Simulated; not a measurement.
# Ru(110) (Fm-3m bulk, slab 6 Å thick) with one adsorbed Na in a 2 × 1 cell: simulated STM

Aim: relax Ru(110) (Fm-3m bulk, slab 6 Å thick) with one adsorbed Na in a 2 × 1 cell, then simulate its STM images at several biases, and see how charge moves on adsorption.

Method: DFT LDA, scalar-relativistic, plane waves, PAW.

### Step 1. The starting structure

It takes space group Pmm2 (No. 25, orthorhombic). Conventional cell: a = 3.830 Å, b = 5.416 Å, c = 27.251 Å, α = 90.00°, β = 90.00°, γ = 90.00°. Ru (site symmetry m) has 7 Ru at 2.71 Å as nearest neighbours. Ru (site symmetry mm2) has 11 Ru at 2.71 Å as nearest neighbours. Ru (site symmetry m) has 12 Ru at 2.71 Å as nearest neighbours. Ru (site symmetry mm2) is surrounded by 12 Ru at 2.71 Å. Around Ru (site symmetry m) lie 11 Ru at 2.71 Å. Around Ru (site symmetry mm2) lie 7 Ru at 2.71 Å. Only part of the 10 independent sites is listed.

As a file:

```cif
data_structure
_symmetry_space_group_name_H-M 'P 1'
_symmetry_Int_Tables_number 1
_cell_length_a 5.4164
_cell_length_b 3.8300
_cell_length_c 27.2505
_cell_angle_alpha 90.000
_cell_angle_beta 90.000
_cell_angle_gamma 90.000
_cell_volume 565.31
loop_
_atom_site_label
_atom_site_type_symbol
_atom_site_fract_x
_atom_site_fract_y
_atom_site_fract_z
_atom_site_occupancy
Ru1 Ru 0.25000 0.50000 0.33027 1
Ru2 Ru 0.75000 0.50000 0.33027 1
Ru3 Ru 0.00000 0.00000 0.37996 1
Ru4 Ru 0.50000 0.00000 0.37996 1
Ru5 Ru 0.25000 0.50000 0.42965 1
Ru6 Ru 0.75000 0.50000 0.42965 1
Ru7 Ru 0.00000 0.00000 0.47934 1
Ru8 Ru 0.50000 0.00000 0.47934 1
Ru9 Ru 0.25000 0.50000 0.52903 1
Ru10 Ru 0.75000 0.50000 0.52903 1
Ru11 Ru 0.00000 0.00000 0.57872 1
Ru12 Ru 0.50000 0.00000 0.57872 1
Na1 Na 0.00000 0.50000 0.66973 1
```

Slab cut from the bulk at the bulk's listed lattice constants, lower half held.

### Step 2. Relaxing the atoms

Contents of input.yaml:

```yaml
crystal:
  lattice:
    - [5.41643794, 0.0, 0.0]
    - [0.0, 3.83, 0.0]
    - [0.0, 0.0, 27.2505476005]
  atoms:
    - { symbol: Ru, position: [0.25, 0.5, 0.3302685925] }
    - { symbol: Ru, position: [0.75, 0.5, 0.3302685925] }
    - { symbol: Ru, position: [0.0, 0.0, 0.3799596846] }
    - { symbol: Ru, position: [0.5, 0.0, 0.3799596846] }
    - { symbol: Ru, position: [0.25, 0.5, 0.4296507767] }
    - { symbol: Ru, position: [0.75, 0.5, 0.4296507767] }
    - { symbol: Ru, position: [0.0, 0.0, 0.4793418779] }
    - { symbol: Ru, position: [0.5, 0.0, 0.4793418779] }
    - { symbol: Ru, position: [0.25, 0.5, 0.52903297] }
    - { symbol: Ru, position: [0.75, 0.5, 0.52903297] }
    - { symbol: Ru, position: [0.0, 0.0, 0.5787240621] }
    - { symbol: Ru, position: [0.5, 0.0, 0.5787240621] }
    - { symbol: Na, position: [0.0, 0.5, 0.6697314075], spin: 1.0 }
basis:
  ecutwfc: 420.0
  fft_grid_basis: typed
kpoints:
  mp_grid: { grid: [5, 7, 1] }
hamiltonian:
  xc: lda
  pseudopotentials: { kind: paw }
scf:
  occupations: { method: gaussian, width: 0.1 }
output:
  forces: true
  eigenvalues: true
  populations: true
efield:
  axis: 3
  dipole_correction: true
  ramp_width: 0.04
magnetization:
  spin_polarized: true
relax:
  adjacent_minimum: "off"
  f_tol: 0.04
  max_steps: 40
  constraints: [{ sites: [0, 1, 2, 3, 4, 5] }]
```

Run with:

```
$ dft run input.yaml --threads 4 --pin off --max-ram 8847MiB --backend cpu --events-out ev --progress --plain --runs-dir out
```

Log:

```text
Warning: RAYON_NUM_THREADS=4 ignored (pool sized by the plan → 4); use --threads N
Engine: dft, aarch64-unknown-linux-gnu
Pseudopotentials: kind: paw
Pseudopotential: Ru, paw, valence charge 16, recommended cutoff 420 eV (normal), Ru.paw
Pseudopotential: Na, paw, valence charge 9, recommended cutoff 420 eV (normal), Na.paw
Functional definition: SPW92
  exchange = slater_x
  correlation = pw_c
Crystal: 13 atoms, lattice volume = 565.311 Å³
Basis set: ecut = 420 eV, 11033 PW (Γ)
Bands: 122, of which v1, the nominal top of the filled ones, is band 101 counted from 1 (100 counted from 0)
Symmetry: 4 space group operations
k-points: 12 of 35
Non-local potential: Ru, projectors of the file, l = 0: 3, l = 1: 2, l = 2: 2, l = 3: 1
Non-local potential: Na, projectors of the file, l = 0: 3, l = 1: 2, l = 2: 1
PAW form: soft (Blöchl's): semilocal exchange-correlation on the pseudo side does not see the compensation charge
PAW frozen core: Ru, regenerated for the run's functional, and the local potential with it (the file was generated under x = pbe(κ = 0.804, μ = 0.2195149727645171), c = pbe(β = 0.06672455060314922))
PAW frozen core: Na, regenerated for the run's functional, and the local potential with it (the file was generated under x = pbe(κ = 0.804, μ = 0.2195149727645171), c = pbe(β = 0.06672455060314922))
PAW one-centre angular grid: Ru, 590 points (default); XC on 64 Gauss nodes
PAW one-centre angular grid: Na, 110 points (default); XC on 64 Gauss nodes
Initial density: superposition of atomic densities (neutral atoms: chi_scale 0, normalization atom)
Starting moments: Σ|m| = 1 μB on 1 of 13 sites
Initial wavefunctions: pseudopotential atomic-orbital guess
Functional: x = slater, c = lda
SCF iter   1: F=—  HF=-70565.210626 eV  |F-HF|=—  |Δ(HF+E_count)|=         —  Δρ=3.87e-2 (↑3.87e-2 ↓3.75e-2)  dr2=6.25e1  dr2_m=1.69e0  M=0.026 μB ∫|m|=0.082 μB  β_m=0.30  ethr=3.10e-3  p=0.000 e·Å  D=1.76e-7 V/Å  ΔV_dip=-0.00 eV  dr2_dipole=1.01e-1  V_vac-E_F(+/−)=6.06/6.06 eV  ⟨swp⟩=8.3  Hψ=12373  notcnv=0  defer=2
efield: sawtooth ramp at fractional position 0.9800 (placed from the atoms, in the widest stretch of the axis that holds none; the zero of the levels goes with the place), width 0.0400; the density the first Hamiltonian is built on has a dipole p = 0.000 e·Å; the dipole correction subtracts the counter field D = 1.76e-7 V/Å, which shifts the + side's vacuum level by -0.00 eV against the − side's; the planar-averaged density in the ramp window peaks in size at 2.4e-6 e/Å³
preconditioner: auto → LDOS  [metal: Δε(μ)=0.008 eV  Ē_g=5.825 eV  σ=0.100 eV  W_gap=0.05  n_scr=114 (ndim 8)  ℏωp=15.9 eV  f_vac=0.587  D(μ)=14.99/eV (n_scr^D=106)]
spin=Collinear: LDOS preconditioning applied to the charge; magnetization (m = ρ↑ − ρ↓) channel mixes plain (no charge-response kernel on spin).
SCF iter   2: F=—  HF=-70556.671525 eV  |F-HF|=—  |Δ(HF+E_count)|=    8.54e0  Δρ=2.09e-2 (↑2.09e-2 ↓2.02e-2)  dr2=1.44e1  dr2_m=8.56e-1  M=0.030 μB ∫|m|=0.069 μB  β_m=0.30  ethr=3.10e-3  p=0.195 e·Å  D=6.24e-2 V/Å  ΔV_dip=-1.70 eV  dr2_dipole=1.43e-1  V_vac-E_F(+/−)=3.85/5.56 eV  ⟨swp⟩=2.3  Hψ=5578  notcnv=0  defer=280  κ⁻¹=1.0e0(r=1)
SCF iter   3: F=—  HF=-70554.876123 eV  |F-HF|=—  |Δ(HF+E_count)|=    1.80e0  Δρ=1.11e-2 (↑1.09e-2 ↓1.11e-2)  dr2=1.28e0  dr2_m=4.34e-1  M=0.045 μB ∫|m|=0.082 μB  β_m=0.30  ethr=3.10e-3  p=0.375 e·Å  D=1.20e-1 V/Å  ΔV_dip=-3.27 eV  dr2_dipole=5.16e-1  V_vac-E_F(+/−)=1.85/5.13 eV  ⟨swp⟩=2.6  Hψ=4843  notcnv=0  defer=281  κ⁻¹=2.3e-2(r=2)
SCF iter   4: F=—  HF=-70554.834879 eV  |F-HF|=—  |Δ(HF+E_count)|=   4.12e-2  Δρ=7.83e-3 (↑7.72e-3 ↓7.83e-3)  dr2=6.19e-1  dr2_m=2.20e-1  M=0.036 μB ∫|m|=0.051 μB  β_m=0.30  ethr=6.38e-4  p=0.358 e·Å  D=1.14e-1 V/Å  ΔV_dip=-3.12 eV  dr2_dipole=2.60e-1  V_vac-E_F(+/−)=2.00/5.12 eV  ⟨swp⟩=2.0  Hψ=3970  notcnv=0  defer=281  κ⁻¹=5.4e-3(r=3)
SCF iter   5: F=—  HF=-70554.819803 eV  |F-HF|=—  |Δ(HF+E_count)|=   1.51e-2  Δρ=4.88e-3 (↑4.71e-3 ↓4.88e-3)  dr2=2.09e-1  dr2_m=1.12e-1  M=0.030 μB ∫|m|=0.041 μB  β_m=0.30  ethr=3.08e-4  p=0.347 e·Å  D=1.11e-1 V/Å  ΔV_dip=-3.03 eV  dr2_dipole=7.26e-2  V_vac-E_F(+/−)=1.93/4.96 eV  ⟨swp⟩=2.0  Hψ=3654  notcnv=0  defer=281  κ⁻¹=1.5e-4(r=4)
SCF iter   6: F=—  HF=-70554.819622 eV  |F-HF|=—  |Δ(HF+E_count)|=   1.81e-4  Δρ=3.38e-3 (↑3.38e-3 ↓3.35e-3)  dr2=5.73e-3  dr2_m=5.69e-2  M=0.022 μB ∫|m|=0.031 μB  β_m=0.34  ethr=1.04e-4  p=0.303 e·Å  D=9.70e-2 V/Å  ΔV_dip=-2.64 eV  dr2_dipole=3.28e-4  V_vac-E_F(+/−)=2.28/4.92 eV  ⟨swp⟩=2.2  Hψ=3098  notcnv=0  defer=281
Mixer restart at iter 6: flushing history
spin-set hold released at iteration 6 (site moments contracting): the magnetisation degrees of freedom join the quasi-Newton model from the next iteration; the mixer history was flushed
SCF iter   7: F=—  HF=-70554.824920 eV  |F-HF|=—  |Δ(HF+E_count)|=   5.30e-3  Δρ=2.27e-3 (↑2.27e-3 ↓2.27e-3)  dr2=2.76e-3  dr2_m=2.59e-2  M=0.018 μB ∫|m|=0.025 μB  β_m=0.63  ethr=2.85e-6  p=0.301 e·Å  D=9.64e-2 V/Å  ΔV_dip=-2.63 eV  dr2_dipole=7.72e-6  V_vac-E_F(+/−)=2.28/4.91 eV  ⟨swp⟩=2.0  Hψ=4867  notcnv=0  defer=281
density mixer auto → msr1: a metal under ldos (density of states about μ 2.60 of a free-electron gas's, 114 screened modes)
SCF iter   8: F=—  HF=-70554.830838 eV  |F-HF|=—  |Δ(HF+E_count)|=   5.92e-3  Δρ=6.83e-5 (↑6.83e-5 ↓6.48e-5)  dr2=2.01e-4  dr2_m=6.74e-6  M=0.007 μB ∫|m|=0.008 μB  β_m=0.75  ethr=1.37e-6  p=0.293 e·Å  D=9.39e-2 V/Å  ΔV_dip=-2.56 eV  dr2_dipole=1.18e-7  V_vac-E_F(+/−)=2.31/4.87 eV  ⟨swp⟩=2.0  Hψ=4765  notcnv=0  defer=281
SCF iter   9: F=—  HF=-70554.830922 eV  |F-HF|=—  |Δ(HF+E_count)|=   8.40e-5  Δρ=3.04e-5 (↑3.04e-5 ↓2.89e-5)  dr2=3.92e-5  dr2_m=1.95e-6  M=0.005 μB ∫|m|=0.005 μB  β_m=0.88  ethr=1.99e-8  p=0.291 e·Å  D=9.33e-2 V/Å  ΔV_dip=-2.54 eV  dr2_dipole=7.46e-6  V_vac-E_F(+/−)=2.32/4.86 eV  ⟨swp⟩=12.5  Hψ=15364  notcnv=0
SCF iter  10: F=—  HF=-70554.830933 eV  |F-HF|=—  |Δ(HF+E_count)|=   1.07e-5  Δρ=2.16e-5 (↑1.89e-5 ↓2.16e-5)  dr2=1.31e-5  dr2_m=1.36e-7  M=0.002 μB ∫|m|=0.003 μB  β_m=0.79  ethr=1.95e-8  p=0.290 e·Å  D=9.28e-2 V/Å  ΔV_dip=-2.53 eV  dr2_dipole=9.51e-7  V_vac-E_F(+/−)=2.32/4.85 eV  ⟨swp⟩=7.3  Hψ=10132  notcnv=0
iter 11 did not close the SCF: its close was put off for the exchange–correlation potential of the local minority spin (scf_convergence_deferred on its scf_iter line)
SCF iter  11: F=-70554.830928 eV  HF=-70554.830931 eV  |F-HF|=2.90e-6  |Δ(HF+E_count)|=   1.76e-6  Δρ=7.62e-6 (↑7.62e-6 ↓7.38e-6)  dr2=2.79e-6  dr2_m=6.70e-8  M=0.002 μB ∫|m|=0.002 μB  β_m=0.82  ethr=6.51e-9  p=0.289 e·Å  D=9.26e-2 V/Å  ΔV_dip=-2.52 eV  dr2_dipole=1.42e-6  V_vac-E_F(+/−)=2.32/4.85 eV  ⟨swp⟩=5.3  Hψ=8645  notcnv=0
iter 12 did not close the SCF: its close was put off for an unfilled level that stood over its bar (scf_convergence_deferred on its scf_iter line)
SCF iter  12: F=-70554.830930 eV  HF=-70554.830931 eV  |F-HF|=1.01e-6  |Δ(HF+E_count)|=   4.66e-8  Δρ=5.71e-6 (↑5.71e-6 ↓5.30e-6)  dr2=8.78e-7  dr2_m=1.45e-8  M=0.001 μB ∫|m|=0.001 μB  β_m=0.67  ethr=1.39e-9  p=0.289 e·Å  D=9.24e-2 V/Å  ΔV_dip=-2.52 eV  dr2_dipole=3.82e-7  V_vac-E_F(+/−)=2.32/4.84 eV  ⟨swp⟩=2.6  Hψ=7667  notcnv=0
iter 13 did not close the SCF: its close was put off for an unfilled level that stood over its bar (scf_convergence_deferred on its scf_iter line)
SCF iter  13: F=-70554.830931 eV  HF=-70554.830931 eV  |F-HF|=7.09e-8  |Δ(HF+E_count)|=   9.84e-8  Δρ=1.27e-6 (↑1.27e-6 ↓1.23e-6)  dr2=6.35e-8  dr2_m=4.64e-9  M=0.000 μB ∫|m|=0.000 μB  β_m=0.69  ethr=4.37e-10  p=0.289 e·Å  D=9.24e-2 V/Å  ΔV_dip=-2.52 eV  dr2_dipole=3.00e-8  V_vac-E_F(+/−)=2.32/4.84 eV  ⟨swp⟩=2.5  Hψ=7640  notcnv=0
SCF iter  14: F=-70554.830931 eV  HF=-70554.830931 eV  |F-HF|=5.94e-9  |Δ(HF+E_count)|=   1.28e-8  Δρ=7.11e-7 (↑7.11e-7 ↓6.52e-7)  dr2=7.82e-9  dr2_m=1.73e-9  M=0.000 μB ∫|m|=0.000 μB  ethr=3.16e-11  p=0.289 e·Å  D=9.24e-2 V/Å  ΔV_dip=-2.52 eV  dr2_dipole=1.72e-9  V_vac-E_F(+/−)=2.32/4.84 eV  ⟨swp⟩=1.8  Hψ=7954  notcnv=0
WARN: the starting moments were not kept: the SCF closed with an absolute magnetisation of 2.9e-4 μB, where they sum to 1 μB in size (1 site). That is at most 0.1 of that sum. Measured as dr2_m measures the in/out step, that magnetisation stands 5.5e-9 eV from none, at or under the dr2_threshold of 4.0e-5 eV: it is no larger than a step whose dr2_m would equal this threshold. The system may hold no moment; this SCF shows only that its start led to no more than that. To try another start: raise the starting moments (crystal.atoms[].spin, magnetization.per_species, magnetization.initial_magnetization, or on a non-collinear deck that types none of these the spinor_matrix: blocks that start its atoms; where the total moment is fixed, keep their sum and leave initial_magnetization as it is; typed ones take the place of any that the run laid by itself, positive ones on a crystal's lanthanoids without a Hubbard term where scf.initial_density.shell_occupations: [] is typed) or, if the notice of its spin-set hold's release reads "site moments contracting" or "site moments show no strong build", lengthen the hold (scf.mixing.spin_hold: { on: { confirm: 4 } }). Each may lead to a state that holds a moment. A second SCF, from the converged charge density, with the starting moments and any scf.initial_density.shell_occupations laid on it anew, would have followed, and was not run: the deck does not ask for one (magnetization.retry_lost_moments is false, the default). To let it run, set magnetization.retry_lost_moments: true and run the deck again, where that key's refused combinations let it; where memory then withholds it, that run's warning says so.
SCF 1 converged in 14 iterations: F = -70554.830931 eV  dr2 = 7.82e-9
relax step   1: F+E_penalty+E_count = -70554.83093092 eV  Δ(F+E_penalty+E_count) = +0.000e0 eV  max|allowed force component| = 2.008e0 eV/Å  Δτ_max = 0.0000 Å  (14 SCF iters, dr2 threshold 4.00e-5 eV, accepted)
[... from here on, the SCF cycles and remarks between the steps are left out ...]
relax step   2: F+E_penalty+E_count = -70555.42007987 eV  Δ(F+E_penalty+E_count) = -5.891e-1 eV  max|allowed force component| = 6.836e-1 eV/Å  Δτ_max = 0.1948 Å  (6 SCF iters, dr2 threshold 1.00e-4 eV, accepted)
relax step   3: F+E_penalty+E_count = -70555.68600614 eV  Δ(F+E_penalty+E_count) = -2.659e-1 eV  max|allowed force component| = 6.381e-1 eV/Å  Δτ_max = 0.1950 Å  (7 SCF iters, dr2 threshold 2.92e-5 eV, accepted)
relax step   4: F+E_penalty+E_count = -70555.81713414 eV  Δ(F+E_penalty+E_count) = -1.311e-1 eV  max|allowed force component| = 4.503e-1 eV/Å  Δτ_max = 0.1923 Å  (6 SCF iters, dr2 threshold 4.72e-5 eV, accepted)
relax step   5: F+E_penalty+E_count = -70555.88011716 eV  Δ(F+E_penalty+E_count) = -6.298e-2 eV  max|allowed force component| = 1.298e-1 eV/Å  Δτ_max = 0.1953 Å  (6 SCF iters, dr2 threshold 1.00e-4 eV, accepted)
relax step   6: F+E_penalty+E_count = -70555.88255759 eV  Δ(F+E_penalty+E_count) = -2.440e-3 eV  max|allowed force component| = 1.857e-1 eV/Å  Δτ_max = 0.0907 Å  (11 SCF iters, accepted)
relax step   7: F+E_penalty+E_count = -70555.88651662 eV  Δ(F+E_penalty+E_count) = -3.959e-3 eV  max|allowed force component| = 3.386e-2 eV/Å  Δτ_max = 0.0206 Å  (6 SCF iters, dr2 threshold 2.87e-6 eV, accepted)
relax step   8: F+E_penalty+E_count = -70555.88651672 eV  Δ(F+E_penalty+E_count) = -9.641e-8 eV  max|allowed force component| = 3.387e-2 eV/Å  Δτ_max = 0.0000 Å  (3 SCF iters, accepted)
SCF converged after 3 iterations
Magnetization: -0.0000 μB (100.5000 up, 100.5000 down)
Absolute magnetization: 0.0000 μB (∫|ρ↑−ρ↓|, with the PAW one-centre terms)
Spin contamination: 0.0000 ħ² per cell (⟨S²⟩ above its minimum at these occupations)
Per-site moments (μB) at R_I (Å): [(-1.429220464529875e-6, 1.1171403132383004), (-1.4292204645298762e-6, 1.1171403132383004), (7.883352832875176e-8, 1.0468962037395377), (-3.01802568755097e-7, 1.0567951648970935), (-2.4634061443718353e-7, 1.0837269991596454), (-2.463406144371835e-7, 1.0837269991596457), (-2.1582905718704622e-6, 1.029163139995066), (-7.253262755283453e-8, 1.0476976014386215), (3.752384332739824e-7, 1.0621415322662666), (3.7523843327398286e-7, 1.0621415322662668), (-1.0146955590257054e-5, 1.029163139995066), (1.2316152243083007e-6, 1.0476976014386215), (-1.6764014699514352e-7, 1.1601526461657485)]
Free energy (F): -70555.886517 eV
Harris-Foulkes:  -70555.886517 eV  (|F-HF|=7.45e-9)
Internal energy: -70555.796044 eV  (E = F + TS)
E sigma→0 (E₀):  -70555.841280 eV
Entropy (-TS):   -0.090473 eV (-6.959 meV/atom)
Fermi energy:    4.403128 eV
Dipole field:    D = 0.087846 V/Å  (p = 0.274442 e·Å, saw-weighted, corrected)
Work function:   Φ+ = 2.4604 eV   Φ− = 4.8542 eV
Levels:          The Fermi level and band energies are counted from a zero that moves with the ramp; work functions are not
--- Per-component energies (eV) ---
  E_band       = -4460.210795
  E_kinetic    = 6279.986915
  E_local      = -400784.898692  (includes V_loc(G=0)·N_el)
  E_nonlocal   = 4307.724159
  E_hartree    = 195679.040025
  E_xc         = -2298.212954
  E_vxc        = -2897.652428  (∫ρ·V_xc dr)
  E_paw        = -40343.971021  (= ΣΔE_a)
  E_vpaw       = -2742.942001  (= ΣTr[D̂ρ^β])
  E_aug_tail   = -0.002760  (compensation charges beyond the density's cutoff)
  E_efield     = 0.012054  (sawtooth field / dipole correction)
  E_vefield    = 19.519188  (∫n·V_field dr)
  E_ewald      = 166597.525121
  E_core_change = 7.001110  (= ΣΔE_core)
  E_smearing   = -0.090473  (= −TS)
  E_closure    = -0.000000  (closes the sum)
  Σ components = -70555.886517   (vs F -70555.886517, Δ=0.00e0)
--- Forces (eV/Å), atoms counted from 1 ---
  atom   1  Ru    -0.01449561     0.00000000     2.27616049
  atom   2  Ru     0.01449561    -0.00000000     2.27616049
  atom   3  Ru     0.00000000     0.00000000    -1.26147482
  atom   4  Ru     0.00000000     0.00000000    -1.21558539
  atom   5  Ru     0.02399820    -0.00000000    -1.02359515
  atom   6  Ru    -0.02399820     0.00000000    -1.02359515
  atom   7  Ru     0.00000000     0.00000000    -0.03386562
  atom   8  Ru    -0.00000000    -0.00000000     0.00144228
  atom   9  Ru     0.02095055    -0.00000000    -0.00497138
  atom  10  Ru    -0.02095055     0.00000000    -0.00497138
  atom  11  Ru     0.00000000     0.00000000    -0.02370155
  atom  12  Ru    -0.00000000    -0.00000000     0.02409444
  atom  13  Na    -0.00000000    -0.00000000     0.01355619
  max |Σ_I F_I| component: 3.47e-4 eV/Å
--- Band table (eV; the first three rows and the last of 24) ---
  k-point 0 ↑: bands = ["-68.5282", "-68.3988", "-68.3728", "-68.3720", "-68.3352", "-68.3227", "-68.3027", "-68.2818", "-68.0638", "-67.9905", "-67.8615", "-67.8144", "-47.6280", "-38.9671", "-38.9489", "-38.8307", "-38.8031", "-38.7545", "-38.7323", "-38.6890", "-38.6234", "-38.4888", "-38.4526", "-38.4485", "-38.4374", "-38.4278", "-38.4091", "-38.3425", "-38.3336", "-38.3282", "-38.2861", "-38.2772", "-38.2597", "-38.2199", "-38.1407", "-38.1062", "-38.1014", "-38.0727", "-38.0507", "-38.0016", "-37.9731", "-37.8926", "-37.8783", "-37.8452", "-37.8399", "-37.8185", "-37.8003", "-37.7561", "-37.6232", "-20.1580", "-20.1344", "-20.1107", "-3.0093", "-1.7870", "-1.7045", "-1.5353", "-1.5001", "-1.3569", "-1.1214", "-0.9847", "-0.8084", "-0.5098", "-0.3364", "-0.3047", "-0.0780", "-0.0771", "0.2329", "0.6306", "0.6464", "0.7051", "0.8068", "0.9927", "1.0121", "1.2043", "1.2762", "1.4101", "1.4493", "1.7020", "1.8111", "1.8448", "2.1075", "2.2239", "2.3890", "2.4172", "2.8934", "2.9839", "2.9843", "3.1856", "3.2702", "3.3075", "3.3410", "3.5238", "3.7647", "4.0058", "4.0362", "4.1755", "4.3190", "4.4170", "4.5803", "4.6416", "4.8235", "4.8380", "5.1242", "5.1899", "5.3271", "5.3443", "5.4686", "5.5466", "5.6594", "5.7021", "5.7161", "5.8303", "6.0160", "6.0291", "6.3457", "6.3499", "6.5673", "7.1818", "7.8581", "8.0151", "8.1587", "8.4953"]
[... 3 lines left out ...]
--- Relaxed structure (8 steps of the walk, 8 accepted, 0 SCFs on fresh bases) ---
  F+E_penalty+E_count = -70555.88651672 eV   max|allowed force component| = 3.387e-2 eV/Å
  atoms:
    - { symbol: Ru, position: [0.24999999999999997, 0.5000000000000001, 0.3302685925] }
    - { symbol: Ru, position: [0.7499999999999999, 0.5000000000000001, 0.3302685925] }
    - { symbol: Ru, position: [0.0, 0.0, 0.3799596846] }
    - { symbol: Ru, position: [0.49999999999999994, 0.0, 0.3799596846] }
    - { symbol: Ru, position: [0.24999999999999997, 0.5000000000000001, 0.4296507767] }
    - { symbol: Ru, position: [0.7499999999999999, 0.5000000000000001, 0.4296507767] }
    - { symbol: Ru, position: [1.7452315416986927e-18, -9.14591231328485e-34, 0.47309286592502997] }
    - { symbol: Ru, position: [0.49999999999999994, -1.1245626852305521e-33, 0.47397348975490244] }
    - { symbol: Ru, position: [0.25419519159125664, 0.5000000000000001, 0.5267397635665819] }
    - { symbol: Ru, position: [0.7458048084087433, 0.5000000000000001, 0.5267397635665819] }
    - { symbol: Ru, position: [3.9310420701376065e-18, -6.031566261316307e-33, 0.5646484919630479] }
    - { symbol: Ru, position: [0.49999999999999994, -4.146214557268091e-33, 0.5671779644105946] }
    - { symbol: Na, position: [8.237258933346053e-18, 0.5000000000000001, 0.6402369086409507] }
--- Löwdin populations: 13 sites ---
  site symbol       q [e]    m [muB]
     0     Ru     15.9594    -0.0000
     1     Ru     15.9594    -0.0000
     2     Ru     15.8949     0.0000
     3     Ru     15.8983    -0.0000
     4     Ru     15.8733    -0.0000
     5     Ru     15.8733    -0.0000
     6     Ru     15.9048    -0.0000
     7     Ru     15.8972     0.0000
     8     Ru     15.9449     0.0000
     9     Ru     15.9449     0.0000
    10     Ru     16.1245    -0.0000
    11     Ru     15.9954     0.0000
    12     Na      8.6273    -0.0000
  spilling = 0.005484 (of n_electrons = 201.000000)
```

Run time: 9.4 min. Hardware: 4 threads of Arm Neoverse V1, shared host; peak memory 2.2 GiB.

The steps of the relaxation:

| step | energy from step 1 (eV/cell) | largest force component (eV/Å) |
| --- | --- | --- |
| 1 | 0.0000 | 2.0077 |
| 2 | -0.5891 | 0.6836 |
| 3 | -0.8551 | 0.6381 |
| 4 | -0.9862 | 0.4503 |
| 5 | -1.0492 | 0.1298 |
| 6 | -1.0516 | 0.1857 |
| 7 | -1.0556 | 0.0339 |
| 8 | -1.0556 | 0.0339 |

Step 1 is the start.

A dipole layer in the vacuum cancels the field that periodic copies would set up if the slab's two faces differ.

Atoms 1, 2, 3, 4, 5, 6 (counted from 1; the input counts from 0) are held at their places.

Read from this run: work function 2.46 eV (top face), 4.85 eV (bottom face); dipole along +c 0.274 e·Å per cell.

[end of part 1 of 4]
